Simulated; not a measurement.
# NbTe2: lattice vibrations and screening, part 3 of 3

This session takes NbTe2 and sets out to tighten the relaxation for response calculations, get the zone-centre modes and read the electric field gradients at the nuclei.

DFT PBE+D3(BJ), scalar-relativistic, plane waves, PAW.

### 4 Field gradients

Input file input.yaml:

```yaml
crystal:
  lattice:
    - [7.2122250257, -1.8014624522, 0.0632159716]
    - [7.2122250257, 1.8014624522, 0.0632159716]
    - [-3.1249440416, 0.0, 8.651922041]
  atoms:
    - { symbol: Nb, position: [0.3627971667, 0.3627971667, 0.7113159609] }
    - { symbol: Nb, position: [0.6372028333, 0.6372028333, 0.2886840391] }
    - { symbol: Nb, position: [0.0, 0.0, 0.0] }
    - { symbol: Te, position: [0.701689146, 0.701689146, 0.6217056037] }
    - { symbol: Te, position: [0.298310854, 0.298310854, 0.3782943963] }
    - { symbol: Te, position: [-0.0002127115, -0.0002127115, 0.3117967143] }
    - { symbol: Te, position: [1.0002127115, 1.0002127115, 0.6882032857] }
    - { symbol: Te, position: [0.3481958756, 0.3481958756, 0.9938355831] }
    - { symbol: Te, position: [0.6518041244, 0.6518041244, 0.0061644169] }
basis:
  ecutwfc: 420
kpoints:
  mp_grid: { grid: [10, 10, 4] }
hamiltonian:
  xc: pbe
  dispersion: d3bj
scf:
  occupations: { method: fermi_dirac, width: 0.15 }
output:
  forces: true
  stress: true
  eigenvalues: true
  efg: {}
checkpoint:
  read: start.run
  write: ck
  compress: false
  write_wavefunctions: false
  write_every: 100000
```

Run with:

```
$ dft run input.yaml --threads 8 --pin off --max-ram 22528MiB --backend cpu --events-out ev --progress --plain --runs-dir out
```

What it wrote:

```text
Warning: RAYON_NUM_THREADS=8 ignored (pool sized by the plan → 8); use --threads N
basis.fft_grid_basis auto: the FFT boxes are laid along the combinations [[1, -1, 0], [0, 1, 0], [0, 0, 1]] of the cell's own vectors, 3.603, 7.434 and 9.199 Å long. The dense box has 25×50×64 points. Along the cell's own vectors, as sized, it would have 50×50×64, 2.00 times as many. Of the 4 symmetry operations that the crystal satisfies within crystal.symmetry.tolerance (time reversal apart; of a slab, those that keep its plane) the dense box along the cell's own vectors carries 4, and the one as laid loses 2 of those. basis.fft_grid_basis: typed keeps the cell's own vectors: state it where this run's energies or levels are differenced outside the engine with another run's, or held beside a run that keeps those vectors.
band count auto-derived: 83 (N_el = 135.0; filled up to band 68; 81 by the electrons, moments and atoms)
Nb, Te: output.efg is read without spin–orbit coupling, which moves field gradients at and beside such atoms by some per cent and up to a factor of two; PAW files take it under magnetization.noncollinear and magnetization.spin_orbit
Engine: dft, aarch64-unknown-linux-gnu
Pseudopotentials: kind: paw
Pseudopotential: Nb, paw, valence charge 13, recommended cutoff 420 eV (normal), Nb.paw
Pseudopotential: Te, paw, valence charge 16, recommended cutoff 420 eV (normal), Te.paw
Functional definition: PBE
  parameter kappa = 0.804
  parameter beta = 0.06672455060314922
  exchange = pbe_x(kappa = kappa, mu = beta*pi^2/3)
  correlation = pbe_c(beta = beta)
Crystal: 9 atoms, lattice volume = 225.533 Å³
Basis set: ecut = 420 eV, 4401 PW (Γ), FFT grids on a1−a2, a2, a3, exchange–correlation on 50×100×128 points (8 copies of the dense FFT grid, shifted against one another)
Bands: 83, of which v1, the nominal top of the filled ones, is band 68 counted from 1 (67 counted from 0)
Symmetry: 4 space group operations
Space group: C2/m (ITA 12), of the structure as read, at distance tolerance 6.1e-5 Å
k-points: 117 of 400
Non-local potential: Nb, projectors of the file, l = 0: 3, l = 1: 2, l = 2: 2, l = 3: 1
Non-local potential: Te, projectors of the file, l = 0: 2, l = 1: 2, l = 2: 2, l = 3: 2
PAW form: soft (Blöchl's): semilocal exchange-correlation on the pseudo side does not see the compensation charge
PAW one-centre angular grid: Nb, 590 points (default); XC on 64 Gauss nodes
PAW one-centre angular grid: Te, 590 points (default); XC on 64 Gauss nodes
Initial density: read from a saved state, or passed on in memory by an earlier SCF of this step, an earlier step, the calling program or the single point that the run made first
Initial wavefunctions: pseudopotential atomic-orbital guess
Functional: x = pbe(κ = 0.804, μ = 0.2195149727645171), c = pbe(β = 0.06672455060314922)
iter 1 solved again at ethr=1.16e-7 eV; its pass at ethr=3.10e-3 eV (dr2=1.56e-4 eV) is discarded
SCF iter   1: F=—  HF=-55545.768586 eV  |F-HF|=—  |Δ(HF+E_count)|=         —  Δρ=4.97e-7  dr2=1.09e-9  ethr=1.16e-7  ⟨swp⟩=3.9  Hψ=64246  notcnv=0
eigensolver tolerance schedule: the retry pair's looser diagonalisation over-reported the residual by 143361.05 of it (diagonalisation noise at an unbounded share of the residual, at the tolerance the schedule requests for it); recorded, not acted on — ethr = c·dr2/N_el stays at c = 1.0e-1
preconditioner: auto → Kerker (q_TF=auto, 2.505 Å⁻¹)  [metal: Δε(μ)=0.016 eV  Ē_g=7.431 eV  σ=0.150 eV  W_gap=0.03  n_scr=64 (ndim 8)  ℏωp=17.7 eV  f_vac=0.005  D(μ)=3.73/eV (n_scr^D=12)]
SCF iter   2: F=—  HF=-55545.768654 eV  |F-HF|=—  |Δ(HF+E_count)|=   6.80e-5  Δρ=2.15e-7  dr2=1.43e-10  ethr=1.00e-12  ⟨swp⟩=4.1  Hψ=28888  notcnv=0
iter 3 did not close the SCF: its close was put off for the readings that it lacked (scf_convergence_deferred on its scf_iter line)
SCF iter   3: F=-55545.768654 eV  HF=-55545.768654 eV  |F-HF|=5.82e-11  |Δ(HF+E_count)|=  2.18e-11  Δρ=1.46e-7  dr2=7.61e-11  ethr=1.00e-12  ⟨swp⟩=1.0  Hψ=9711  notcnv=0
iter 4 did not close the SCF: its close was put off for the readings that it lacked (scf_convergence_deferred on its scf_iter line)
SCF iter   4: F=-55545.768654 eV  HF=-55545.768654 eV  |F-HF|=0.00e0  |Δ(HF+E_count)|=  1.46e-11  Δρ=9.04e-8  dr2=3.43e-11  ethr=1.00e-12  ⟨swp⟩=1.0  Hψ=9711  notcnv=0
iter 5 did not close the SCF: its close was put off for the readings that it lacked (scf_convergence_deferred on its scf_iter line)
SCF iter   5: F=-55545.768654 eV  HF=-55545.768654 eV  |F-HF|=2.91e-11  |Δ(HF+E_count)|=  2.18e-11  Δρ=6.46e-8  dr2=1.82e-11  ethr=1.00e-12  ⟨swp⟩=1.0  Hψ=9711  notcnv=0
iter 6 did not close the SCF: its close was put off for the readings that it lacked (scf_convergence_deferred on its scf_iter line)
SCF iter   6: F=-55545.768654 eV  HF=-55545.768654 eV  |F-HF|=1.46e-11  |Δ(HF+E_count)|=  2.18e-11  Δρ=4.98e-8  dr2=1.09e-11  ethr=1.00e-12  ⟨swp⟩=1.0  Hψ=9711  notcnv=0
SCF iter   7: F=-55545.768654 eV  HF=-55545.768654 eV  |F-HF|=2.18e-11  |Δ(HF+E_count)|=  1.46e-11  Δρ=3.95e-8  dr2=6.86e-12  ethr=1.00e-12  ⟨swp⟩=2.4  Hψ=24448  notcnv=0
SCF 1 converged in 7 iterations: F = -55545.768654 eV  dr2 = 6.86e-12
SCF converged after 7 iterations
Free energy (F): -55545.768654 eV
Harris-Foulkes:  -55545.768654 eV  (|F-HF|=2.18e-11)
Internal energy: -55545.484459 eV  (E = F + TS)
E sigma→0 (E₀):  -55545.626556 eV
Entropy (-TS):   -0.284194 eV (-31.577 meV/atom)
Fermi energy:    12.741154 eV
--- Per-component energies (eV) ---
  E_band       = -1619.758147
  E_kinetic    = 2271.539858
  E_local      = -9226.149470  (includes V_loc(G=0)·N_el)
  E_nonlocal   = -1500.194595
  E_hartree    = 5353.894861
  E_xc         = -1275.354307
  E_vxc        = -1268.133636  (∫ρ·V_xc dr)
  E_paw        = -37196.251925  (= ΣΔE_a)
  E_vpaw       = -2604.608830  (= ΣTr[D̂ρ^β])
  E_aug_tail   = -0.001142  (compensation charges beyond the density's cutoff)
  E_ewald      = -13967.885053
  E_disp       = -5.082686  (pairwise vdW)
  E_smearing   = -0.284194  (= −TS)
  E_closure    = 0.000000  (closes the sum)
  Σ components = -55545.768654   (vs F -55545.768654, Δ=0.00e0)
--- Forces (eV/Å), atoms counted from 1 ---
  atom   1  Nb    -0.00036494     0.00000000    -0.00098812
  atom   2  Nb     0.00036494     0.00000000     0.00098812
  atom   3  Nb     0.00000000     0.00000000     0.00000000
  atom   4  Te    -0.00076725     0.00000000    -0.00037971
  atom   5  Te     0.00076725     0.00000000     0.00037971
  atom   6  Te    -0.00059484     0.00000000    -0.00037828
  atom   7  Te     0.00059484     0.00000000     0.00037828
  atom   8  Te    -0.00043951     0.00000000     0.00017187
  atom   9  Te     0.00043951     0.00000000    -0.00017187
  max |Σ_I F_I| component: 0.00e0 eV/Å
--- Stress (GPa, compression-positive) ---
        0.001197       0.000000       0.000455
        0.000000      -0.003902       0.000000
        0.000455       0.000000      -0.003007
  P = ⅓ Tr σ = -0.0019 GPa (-0.019 kbar)
--- PAW observables at the nuclei: V_zz in 10²¹ V/m², potentials from the cell's mean, atoms counted from 1 ---
  atom   1  Nb V_zz =    -5.034101   η = 0.9013   by run symmetry: allowed
            electrostatic potential = -6139.122306 V   contact ρ = none
  atom   2  Nb V_zz =    -5.034101   η = 0.9013   by run symmetry: allowed
            electrostatic potential = -6139.122306 V   contact ρ = none
  atom   3  Nb V_zz =    +4.333077   η = 0.9807   by run symmetry: allowed
            electrostatic potential = -6139.058876 V   contact ρ = none
  atom   4  Te V_zz =   -10.647752   η = 0.9894   by run symmetry: allowed
            electrostatic potential = -8652.016360 V   contact ρ = none
  atom   5  Te V_zz =   -10.647752   η = 0.9894   by run symmetry: allowed
            electrostatic potential = -8652.016360 V   contact ρ = none
  atom   6  Te V_zz =   +13.455040   η = 0.7493   by run symmetry: allowed
            electrostatic potential = -8651.980964 V   contact ρ = none
  atom   7  Te V_zz =   +13.455040   η = 0.7493   by run symmetry: allowed
            electrostatic potential = -8651.980964 V   contact ρ = none
  atom   8  Te V_zz =   -19.884888   η = 0.0823   by run symmetry: allowed
            electrostatic potential = -8651.942290 V   contact ρ = none
  atom   9  Te V_zz =   -19.884888   η = 0.0823   by run symmetry: allowed
            electrostatic potential = -8651.942290 V   contact ρ = none
--- Band table (eV; the first three rows and the last of 117) ---
  k-point 0: bands = ["-42.3246", "-42.3130", "-42.2937", "-24.1616", "-24.1511", "-24.1496", "-24.1474", "-24.0997", "-24.0989", "-24.0963", "-24.0903", "-24.0887", "-24.0886", "-24.0847", "-24.0843", "-24.0734", "-24.0714", "-24.0580", "-24.0552", "-24.0492", "-24.0487", "-24.0288", "-24.0279", "-24.0043", "-24.0014", "-24.0014", "-23.9935", "-23.9762", "-23.9736", "-23.9591", "-23.9554", "-23.9496", "-23.9439", "-18.5367", "-18.4464", "-18.4419", "-18.4410", "-18.4014", "-18.3806", "-18.3600", "-18.3571", "-18.2289", "-0.3248", "0.8386", "1.0742", "1.5391", "1.6718", "2.0839", "6.7285", "7.7472", "7.8352", "8.0482", "8.5565", "9.2139", "10.2228", "10.3622", "10.7244", "10.7859", "11.0851", "11.4494", "11.6003", "11.6079", "12.0654", "12.1452", "12.2697", "12.4291", "12.6552", "13.0020", "13.5311", "13.5653", "13.6469", "14.5412", "14.6134", "14.8389", "15.2845", "15.3718", "15.6188", "15.7379", "15.9761", "16.1735", "16.4835", "17.0348", "17.5894"]
  k-point 1: bands = ["-42.3245", "-42.3131", "-42.2937", "-24.1616", "-24.1511", "-24.1496", "-24.1474", "-24.1018", "-24.0981", "-24.0947", "-24.0908", "-24.0888", "-24.0885", "-24.0846", "-24.0843", "-24.0734", "-24.0714", "-24.0585", "-24.0545", "-24.0493", "-24.0486", "-24.0288", "-24.0279", "-24.0043", "-24.0014", "-24.0013", "-23.9935", "-23.9762", "-23.9736", "-23.9591", "-23.9554", "-23.9496", "-23.9439", "-18.5408", "-18.4467", "-18.4429", "-18.4341", "-18.4006", "-18.3802", "-18.3604", "-18.3568", "-18.2313", "-0.2223", "0.4980", "1.2495", "1.4708", "1.8248", "2.0833", "6.9063", "7.3680", "7.6915", "8.0172", "9.0428", "9.4342", "9.9785", "10.3077", "10.7546", "10.8518", "11.0257", "11.3995", "11.5022", "11.7809", "11.9975", "12.0763", "12.1412", "12.5648", "12.6511", "12.8717", "13.3203", "13.6861", "13.7018", "14.4435", "14.5554", "14.7903", "15.2828", "15.3854", "15.6553", "15.8368", "16.0881", "16.1846", "16.5553", "16.9980", "17.6118"]
  k-point 2: bands = ["-42.3245", "-42.3132", "-42.2936", "-24.1616", "-24.1511", "-24.1496", "-24.1474", "-24.1029", "-24.0981", "-24.0924", "-24.0924", "-24.0888", "-24.0884", "-24.0844", "-24.0843", "-24.0733", "-24.0715", "-24.0589", "-24.0540", "-24.0493", "-24.0486", "-24.0288", "-24.0280", "-24.0043", "-24.0014", "-24.0013", "-23.9935", "-23.9762", "-23.9736", "-23.9591", "-23.9554", "-23.9496", "-23.9439", "-18.5446", "-18.4471", "-18.4427", "-18.4290", "-18.3998", "-18.3795", "-18.3608", "-18.3566", "-18.2338", "0.0223", "0.1273", "1.2588", "1.5230", "1.9051", "2.0886", "7.1458", "7.2287", "7.5762", "7.7618", "9.2386", "9.5828", "10.2644", "10.5055", "10.7545", "10.8052", "10.8826", "11.1096", "11.4460", "11.6944", "11.8806", "11.9748", "12.0886", "12.6647", "12.7137", "12.8757", "13.2078", "13.6668", "13.7557", "14.3960", "14.4564", "15.1318", "15.1594", "15.3545", "15.5084", "15.7111", "16.1996", "16.3932", "16.8049", "17.0435", "17.8222"]
  k-point 116: bands = ["-42.3246", "-42.3130", "-42.2937", "-24.1646", "-24.1515", "-24.1469", "-24.1467", "-24.1033", "-24.0970", "-24.0940", "-24.0932", "-24.0890", "-24.0882", "-24.0845", "-24.0825", "-24.0733", "-24.0714", "-24.0590", "-24.0540", "-24.0497", "-24.0491", "-24.0287", "-24.0280", "-24.0042", "-24.0013", "-24.0010", "-23.9929", "-23.9762", "-23.9736", "-23.9590", "-23.9553", "-23.9496", "-23.9439", "-18.5367", "-18.4464", "-18.4419", "-18.4411", "-18.4014", "-18.3805", "-18.3600", "-18.3571", "-18.2289", "0.3308", "0.4204", "0.9167", "1.0328", "1.8699", "1.9421", "7.7350", "8.4103", "8.5593", "8.8083", "8.9730", "9.0547", "9.1958", "9.5843", "10.0107", "10.5947", "10.8253", "10.9284", "11.0553", "11.2874", "11.8218", "11.8952", "12.1381", "12.2017", "12.9702", "12.9958", "13.1787", "13.3416", "13.4543", "14.0620", "14.1812", "14.8212", "15.1853", "15.6178", "16.4137", "16.7147", "16.7331", "16.7590", "17.8135", "17.8415", "18.5240"]
```

Wall time 27 s (8 threads of Arm Neoverse N1, shared host); peak memory 2 GiB.

Field gradients at the distinct sites:

| atom | V_zz (10²¹ V/m²) | η |
| --- | --- | --- |
| Nb1 | -5.03 | 0.90 |
| Nb3 | 4.33 | 0.98 |
| Te4 | -10.65 | 0.99 |
| Te6 | 13.46 | 0.75 |
| Te8 | -19.88 | 0.08 |

### 5 Outcome

The summary covers parts 1 to 3.

| quantity | value |
| --- | --- |
| optical modes at Γ | 59 to 268 cm⁻¹ |
| largest V_zz, in size | 19.88 ×10²¹ V/m² at Te |

**Reading.** No zone-centre mode is imaginary. That tests stability at Γ alone. Te8 feels the strongest gradient, -19.88 ×10²¹ V/m². η reaches 0.99, at a site without such an axis as would force it to zero. Spin-orbit coupling is left out, which matters for gradients at heavy nuclei. Spin-orbit coupling is left out for Te. For a metal these values are sensitive to the k mesh.
